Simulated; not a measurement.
# Mo3Pt: a listed cell, distorted in several ways

A set of self-consistent runs on Mo3Pt under further strains and shifts, swapped elements, distortions that keep the symmetry, to map its energy surface near the listed cell.

Computed with an electronic-structure code (DFT PBEsol, scalar-relativistic, plane waves, PAW, unless a step's input says otherwise).

**1. Starting point**

It takes space group Pm-3m (No. 221, cubic). The conventional cell has a = 3.974 Å, b = 3.974 Å, c = 3.974 Å, α = 90.00°, β = 90.00°, γ = 90.00°. Mo (site symmetry 4/mmm) is surrounded by 8 Mo at 2.81 Å and 4 Pt at 2.81 Å. Around Pt (site symmetry m-3m) lie 12 Mo at 2.81 Å.

Structure file:

```cif
data_structure
_symmetry_space_group_name_H-M 'P 1'
_symmetry_Int_Tables_number 1
_cell_length_a 3.9740
_cell_length_b 3.9740
_cell_length_c 3.9740
_cell_angle_alpha 90.000
_cell_angle_beta 90.000
_cell_angle_gamma 90.000
_cell_volume 62.76
loop_
_atom_site_label
_atom_site_type_symbol
_atom_site_fract_x
_atom_site_fract_y
_atom_site_fract_z
_atom_site_occupancy
Mo1 Mo 0.00000 0.50000 0.50000 1
Mo2 Mo 0.50000 0.00000 0.50000 1
Mo3 Mo 0.50000 0.50000 0.00000 1
Pt1 Pt 0.00000 0.00000 0.00000 1
```

The structure comes from the Materials Project (structure only).

**2. One element swapped, cell strained: Pt → Au, first probe**

What differs from the listed cell: Au takes all sites of Pt, and lengths are scaled by 1.000 as a first guess of the size; strain xx, yy, zz, yz, xz, xy = +3.1, +3.1, +3.1, +0.0, +0.0, +0.0 %.

Contents of input.yaml:

```yaml
crystal:
  lattice:
    - [4.0973364634, 0.0, 0.0]
    - [0.0, 4.0973364634, 0.0]
    - [0.0, 0.0, 4.0973364634]
  atoms:
    - { symbol: Mo, position: [0.0, 0.5, 0.5] }
    - { symbol: Mo, position: [0.5, 0.0, 0.5] }
    - { symbol: Mo, position: [0.5, 0.5, 0.0] }
    - { symbol: Au, position: [0.0, 0.0, 0.0] }
basis:
  ecutwfc: 420
kpoints:
  mp_grid: { grid: [4, 4, 4] }
hamiltonian:
  xc: pbesol
scf:
  occupations: { method: gaussian, width: 0.1 }
output:
  forces: true
  stress: true
  eigenvalues: true
```

Run with:

```
$ dft run input.yaml --threads 1 --pin off --max-ram 1331MiB --backend cpu --events-out ev --progress --plain --runs-dir out
```

What it wrote (excerpt; [...] marks lines left out):

```text
[...]
SCF converged after 6 iterations
Free energy (F): -27698.444159 eV
[...]
E sigma→0 (E₀):  -27698.440445 eV
Entropy (-TS):   -0.007428 eV (-1.857 meV/atom)
Fermi energy:    19.086489 eV
[...]
--- Forces (eV/Å), atoms counted from 1 ---
  atom   1  Mo     0.00000000    -0.00000000    -0.00000000
  atom   2  Mo     0.00000000    -0.00000000     0.00000000
  atom   3  Mo     0.00000000    -0.00000000     0.00000000
  atom   4  Au    -0.00000000     0.00000000    -0.00000000
[...]
--- Stress (GPa, compression-positive) ---
      -22.110875      -0.000000       0.000000
       -0.000000     -22.110875       0.000000
        0.000000       0.000000     -22.110875
  P = ⅓ Tr σ = -22.1109 GPa (-221.109 kbar)
--- Band table (eV; the first three rows and the last of 10) ---
[...]
```

Wall time 5 s (1 thread of an x86-64 CPU, shared host); peak memory 0.34 GiB.

**3. Substitution of an element, cell strained: Pt → Au**

Changes to input.yaml since step 2:

```diff
@@ -13,3 +13,3 @@
 kpoints:
-  mp_grid: { grid: [4, 4, 4] }
+  mp_grid: { grid: [10, 10, 10] }
 hamiltonian:
```

Run with:

```
$ dft run input.yaml --threads 1 --pin off --max-ram 1331MiB --backend cpu --events-out ev --progress --plain --runs-dir out
```

What it wrote (excerpt; [...] marks lines left out):

```text
Warning: RAYON_NUM_THREADS=1 ignored (pool sized by the plan → 1); use --threads N
[...]
Pseudopotentials: kind: paw
Pseudopotential: Mo, paw, valence charge 14, recommended cutoff 420 eV (normal), Mo.paw
Pseudopotential: Au, paw, valence charge 19, recommended cutoff 420 eV (normal), Au.paw
Functional definition: PBEsol
[...]
Crystal: 4 atoms, lattice volume = 68.787 Å³
Basis set: ecut = 420 eV, 1357 PW (Γ), exchange–correlation on 60×60×60 points (8 copies of the dense FFT grid, shifted against one another)
Bands: 37, of which v1, the nominal top of the filled ones, is band 31 counted from 1 (30 counted from 0)
Symmetry: 48 space group operations
Space group: Pm-3m (ITA 221), of the structure as read, at distance tolerance 4.1e-5 Å
k-points: 56 of 1000
[...]
SCF iter   1: F=—  HF=-27698.449757 eV  |F-HF|=—  |Δ(HF+E_count)|=         —  Δρ=8.61e-3  dr2=2.77e-2  ethr=1.77e-3  ⟨swp⟩=5.1  Hψ=6626  notcnv=0
[...]
SCF iter   6: F=-27698.447179 eV  HF=-27698.447179 eV  |F-HF|=1.03e-8  |Δ(HF+E_count)|=   1.08e-7  Δρ=5.45e-6  dr2=2.19e-8  ethr=1.64e-10  ⟨swp⟩=7.0  Hψ=7445  notcnv=0
[...]
SCF converged after 6 iterations
Free energy (F): -27698.447179 eV
[...]
E sigma→0 (E₀):  -27698.439003 eV
Entropy (-TS):   -0.016352 eV (-4.088 meV/atom)
Fermi energy:    18.998910 eV
[...]
--- Forces (eV/Å), atoms counted from 1 ---
  atom   1  Mo     0.00000000     0.00000000    -0.00000000
  atom   2  Mo     0.00000000    -0.00000000    -0.00000000
  atom   3  Mo     0.00000000    -0.00000000    -0.00000000
  atom   4  Au     0.00000000     0.00000000     0.00000000
[...]
--- Stress (GPa, compression-positive) ---
      -22.333590      -0.000000       0.000000
       -0.000000     -22.333590      -0.000000
        0.000000       0.000000     -22.333590
  P = ⅓ Tr σ = -22.3336 GPa (-223.336 kbar)
--- Band table (eV; the first three rows and the last of 56) ---
[...]
```

Wall time 16 s (1 thread of an x86-64 CPU, shared host); peak memory 0.42 GiB.

**4. Changing settings: occupations.width 0.05, mixing.algorithm broyden, mixing.beta 0.2, mixing.ndim 8**

Changes to input.yaml since step 3:

```diff
@@ -17,6 +17,7 @@
 scf:
-  occupations: { method: gaussian, width: 0.1 }
+  occupations: { method: gaussian, width: 0.05 }
+  mixing: { algorithm: broyden, beta: 0.2, ndim: 8 }
 output:
   forces: true
+  eigenvalues: true
   stress: true
-  eigenvalues: true
```

Run with:

```
$ dft run input.yaml --threads 1 --pin off --max-ram 1331MiB --backend cpu --events-out ev --progress --plain --runs-dir out
```

What it wrote:

```text
Warning: RAYON_NUM_THREADS=1 ignored (pool sized by the plan → 1); use --threads N
Engine: dft, x86_64-unknown-linux-gnu
[... 4 set-up lines as earlier in the session ...]
  exchange = pbesol_x
  correlation = pbesol_c
Crystal: 4 atoms, lattice volume = 68.787 Å³
Basis set: ecut = 420 eV, 1357 PW (Γ), exchange–correlation on 60×60×60 points (8 copies of the dense FFT grid, shifted against one another)
Bands: 37, of which v1, the nominal top of the filled ones, is band 31 counted from 1 (30 counted from 0)
[... 2 set-up lines as earlier in the session ...]
k-points: 56 of 1000
Non-local potential: Mo, projectors of the file, l = 0: 3, l = 1: 2, l = 2: 2, l = 3: 1
Non-local potential: Au, projectors of the file, l = 0: 3, l = 1: 2, l = 2: 2, l = 3: 1
PAW form: soft (Blöchl's): semilocal exchange-correlation on the pseudo side does not see the compensation charge
PAW frozen core: Mo, regenerated for the run's functional, and the local potential with it (the file was generated under x = pbe(κ = 0.804, μ = 0.2195149727645171), c = pbe(β = 0.06672455060314922))
PAW frozen core: Au, regenerated for the run's functional, and the local potential with it (the file was generated under x = pbe(κ = 0.804, μ = 0.2195149727645171), c = pbe(β = 0.06672455060314922))
PAW one-centre angular grid: Mo, 590 points (default); XC on 64 Gauss nodes
PAW one-centre angular grid: Au, 590 points (default); XC on 64 Gauss nodes
Initial density: superposition of atomic densities (neutral atoms: chi_scale 0, normalization atom), corrected by the library's trained network
Initial wavefunctions: pseudopotential atomic-orbital guess
Functional: x = pbesol(κ = 0.804, μ = 0.12345679012345678), c = pbesol(β = 0.046)
SCF iter   1: F=—  HF=-27698.443481 eV  |F-HF|=—  |Δ(HF+E_count)|=         —  Δρ=8.55e-3  dr2=2.74e-2  ethr=1.77e-3  ⟨swp⟩=5.5  Hψ=6720  notcnv=0
preconditioner: auto → Kerker (q_TF=auto, 2.674 Å⁻¹)  [metal: Δε(μ)=0.015 eV  Ē_g=4.824 eV  σ=0.050 eV  W_gap=0.16  n_scr=26 (ndim 8)  ℏωp=24.1 eV  f_vac=0.000  D(μ)=3.88/eV (n_scr^D=32)]
SCF iter   2: F=—  HF=-27698.443638 eV  |F-HF|=—  |Δ(HF+E_count)|=   1.58e-4  Δρ=6.81e-3  dr2=1.64e-2  ethr=4.49e-5  ⟨swp⟩=1.7  Hψ=2758  notcnv=0  defer=4  κ⁻¹=1.0e0(r=1)
SCF iter   3: F=—  HF=-27698.440768 eV  |F-HF|=—  |Δ(HF+E_count)|=   2.87e-3  Δρ=1.86e-3  dr2=1.04e-3  ethr=2.68e-5  ⟨swp⟩=2.4  Hψ=3128  notcnv=0  defer=4  κ⁻¹=8.1e-4(r=2)
SCF iter   4: F=—  HF=-27698.440676 eV  |F-HF|=—  |Δ(HF+E_count)|=   9.23e-5  Δρ=7.36e-4  dr2=2.11e-4  ethr=1.71e-6  ⟨swp⟩=2.1  Hψ=3350  notcnv=0  defer=4  κ⁻¹=4.9e-4(r=3)
SCF iter   5: F=—  HF=-27698.440669 eV  |F-HF|=—  |Δ(HF+E_count)|=   6.69e-6  Δρ=3.51e-4  dr2=6.82e-5  ethr=3.46e-7  ⟨swp⟩=2.2  Hψ=3655  notcnv=0  defer=4  κ⁻¹=1.2e-4(r=4)
SCF iter   6: F=—  HF=-27698.440655 eV  |F-HF|=—  |Δ(HF+E_count)|=   1.46e-5  Δρ=1.25e-4  dr2=3.63e-6  ethr=1.12e-7  ⟨swp⟩=2.0  Hψ=2800  notcnv=0  defer=4  κ⁻¹=3.3e-6(r=5)
SCF iter   7: F=—  HF=-27698.440654 eV  |F-HF|=—  |Δ(HF+E_count)|=   1.61e-7  Δρ=6.40e-5  dr2=2.24e-6  ethr=5.95e-9  ⟨swp⟩=2.2  Hψ=3267  notcnv=0  defer=4  κ⁻¹=8.9e-7(r=6)
SCF iter   8: F=-27698.440654 eV  HF=-27698.440654 eV  |F-HF|=5.52e-8  |Δ(HF+E_count)|=   4.95e-7  Δρ=1.72e-5  dr2=8.32e-8  ethr=1.64e-10  ⟨swp⟩=6.1  Hψ=9051  notcnv=0
SCF 1 converged in 8 iterations: F = -27698.440654 eV  dr2 = 8.32e-8
SCF converged after 8 iterations
Stability not checked: this state was not tested for a lower state beside it, because the mixer in use, unlike msr1, does not test its closes by its own steps (another_mixer; see scf.mixing.algorithm and scf.lower_state_search)
Free energy (F): -27698.440654 eV
Harris-Foulkes:  -27698.440654 eV  (|F-HF|=5.52e-8)
Internal energy: -27698.435696 eV  (E = F + TS)
E sigma→0 (E₀):  -27698.438175 eV
Entropy (-TS):   -0.004958 eV (-1.240 meV/atom)
Fermi energy:    18.990541 eV
--- Per-component energies (eV) ---
  E_band       = -486.011160
  E_kinetic    = 1912.812259
  E_local      = -4416.880138  (includes V_loc(G=0)·N_el)
  E_nonlocal   = 507.073170
  E_hartree    = 1629.707875
  E_xc         = -769.657707
  E_vxc        = -954.554938  (∫ρ·V_xc dr)
  E_paw        = -18993.581181  (= ΣΔE_a)
  E_vpaw       = -793.876203  (= ΣTr[D̂ρ^β])
  E_aug_tail   = 0.001512  (compensation charges beyond the density's cutoff)
  E_ewald      = -7568.848862
  E_core_change = 0.937377  (= ΣΔE_core)
  E_smearing   = -0.004958  (= −TS)
  E_closure    = 0.000000  (closes the sum)
  Σ components = -27698.440654   (vs F -27698.440654, Δ=0.00e0)
--- Forces (eV/Å), atoms counted from 1 ---
  atom   1  Mo     0.00000000    -0.00000000    -0.00000000
  atom   2  Mo     0.00000000    -0.00000000    -0.00000000
  atom   3  Mo     0.00000000     0.00000000    -0.00000000
  atom   4  Au     0.00000000    -0.00000000     0.00000000
  max |Σ_I F_I| component: 1.05e-28 eV/Å
--- Stress (GPa, compression-positive) ---
      -22.355095      -0.000000       0.000000
       -0.000000     -22.355095       0.000000
        0.000000       0.000000     -22.355095
  P = ⅓ Tr σ = -22.3551 GPa (-223.551 kbar)
--- Band table (eV; the first three rows and the last of 56) ---
  k-point 0: bands = ["-87.2776", "-41.8957", "-41.7294", "-41.7294", "-38.6143", "-38.6143", "-38.6143", "-16.2228", "-16.2228", "-16.2228", "-15.8284", "-15.8284", "-15.8284", "-15.5253", "-15.5253", "-15.5253", "11.0646", "12.8105", "12.8105", "13.2739", "13.2739", "13.2739", "14.1166", "16.9037", "16.9037", "16.9037", "18.2375", "18.2375", "20.7859", "20.7859", "20.7859", "21.4831", "21.4831", "21.5534", "21.5534", "21.5534", "22.3417"]
  k-point 1: bands = ["-87.2776", "-41.8922", "-41.7331", "-41.7294", "-38.6142", "-38.6142", "-38.6141", "-16.2134", "-16.2134", "-16.2085", "-15.8317", "-15.8317", "-15.8299", "-15.5438", "-15.5325", "-15.5325", "11.1834", "12.8701", "12.8793", "13.3034", "13.3336", "13.3336", "14.2073", "16.8548", "16.9465", "16.9465", "18.0921", "18.2769", "20.1505", "20.1505", "20.7600", "21.0169", "21.4408", "21.4532", "21.7237", "21.7237", "22.1964"]
  k-point 2: bands = ["-87.2776", "-41.8821", "-41.7435", "-41.7293", "-38.6142", "-38.6142", "-38.6138", "-16.1871", "-16.1871", "-16.1667", "-15.8417", "-15.8417", "-15.8337", "-15.5967", "-15.5516", "-15.5516", "11.5253", "13.0315", "13.0769", "13.3846", "13.5035", "13.5035", "14.4647", "16.7223", "17.0476", "17.0476", "17.6289", "18.3984", "19.3007", "19.3007", "20.1459", "20.6962", "20.9848", "21.3332", "21.3651", "21.3651", "21.8323"]
  k-point 55: bands = ["-87.2776", "-41.7838", "-41.7838", "-41.7838", "-38.6152", "-38.6152", "-38.6152", "-16.4111", "-16.1953", "-16.1953", "-16.1953", "-15.5955", "-15.5955", "-15.5955", "-15.5142", "-15.5142", "12.9144", "13.0541", "13.0541", "13.0541", "14.4188", "14.4188", "16.6475", "16.6475", "16.6475", "18.0234", "18.0234", "18.0234", "19.2159", "19.2159", "19.2159", "20.2349", "20.6241", "20.6241", "20.6241", "21.0600", "21.0600"]
```

It took 17 s on 1 thread of an x86-64 CPU, shared host; peak memory 0.42 GiB.

```csv
run,ending,energy change,pressure (GPa),gap (eV),force (eV/Å),cycles,time
step 3,converged,0,-22.3,0.00,0.00,6,16 s
variant,converged,+0.2 meV/atom (σ→0),-22.4,0.00,0.00,8,17 s
```

Changing the smearing and mixing leaves the energy as it was (+0.2 meV/atom). Cost: 8 SCF cycles against 6.

[end of part 1 of 2]
